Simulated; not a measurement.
PdPtAu under changes of volume

One of the cells (16.376 Å³/atom); the others are scaled copies at fixed shape and fractional positions:

```
Au Pt Pd
1.0
     2.84952    0.00000    0.00000
    -1.42476    2.46775    0.00000
     0.00000    0.00000    6.98638
Au Pt Pd
1 1 1
Direct
  0.33333 0.66667 0.00295
  0.66667 0.33333 0.65909
  0.00000 0.00000 0.33796
```

The cell comes from a database or a generator and needn't be the stable form of this composition.

```yaml
Program: an electronic-structure code
Functional: PBEsol
Potentials_or_basis: built-in PAW
Cutoff: "420 eV (not typed: the program's choice for these potentials)"
k_mesh: 11 × 11 × 4
Occupations: fermi-dirac, width 0.05 eV
Spin: no spin polarisation
```

```tsv
volume (Å³/atom)	energy over the lowest point (meV/atom)	pressure (GPa)	largest force (eV/Å)
15.393	0.00	1.2	0.228
15.721	2.39	-3.3	0.187
16.048	13.37	-7.2	0.149
16.376	31.81	-10.6	0.113
16.703	56.71	-13.5	0.081
17.031	?	?	?
17.358	122.46	-18.3	0.065
```

Question: What does the run at 17.031 Å³/atom give?

Answer: Energy over the lowest point 87.18 meV/atom; pressure -16.1 GPa; largest force 0.060 eV/Å.

Worked out: A Birch-Murnaghan fit of order 3 (a polynomial in V^(-2/3)) to the other rows has its minimum at 15.47 Å³/atom with B0 = V·E''(V) = 221 GPa and B' = 5.7 at fixed shape and positions, which overstates the stiffness. It gives 87.22 meV/atom at 17.031 Å³/atom, against the run's 87.18, and -dE/dV = -16.1 GPa, against -16.1.

Energies are extrapolated to zero smearing.

Caveats: the PAW data sets come from PBE, with cores solved anew for the run's functional, which leaves a small shift of forces and pressure.

Timing: 7 timed runs behind this (PBEsol single point; inputs of 3 atoms) needed 3.9 to 5.9 s of wall time each (median 4.3 s), on one thread of Intel Xeon at 2.3 GHz. Launch command: `dft run input.yaml --threads 1 --pin off --max-ram 3584MiB --backend cpu --events-out ev --progress --plain --runs-dir out`. The hosts were shared, so the times are rough. The program was a development build.
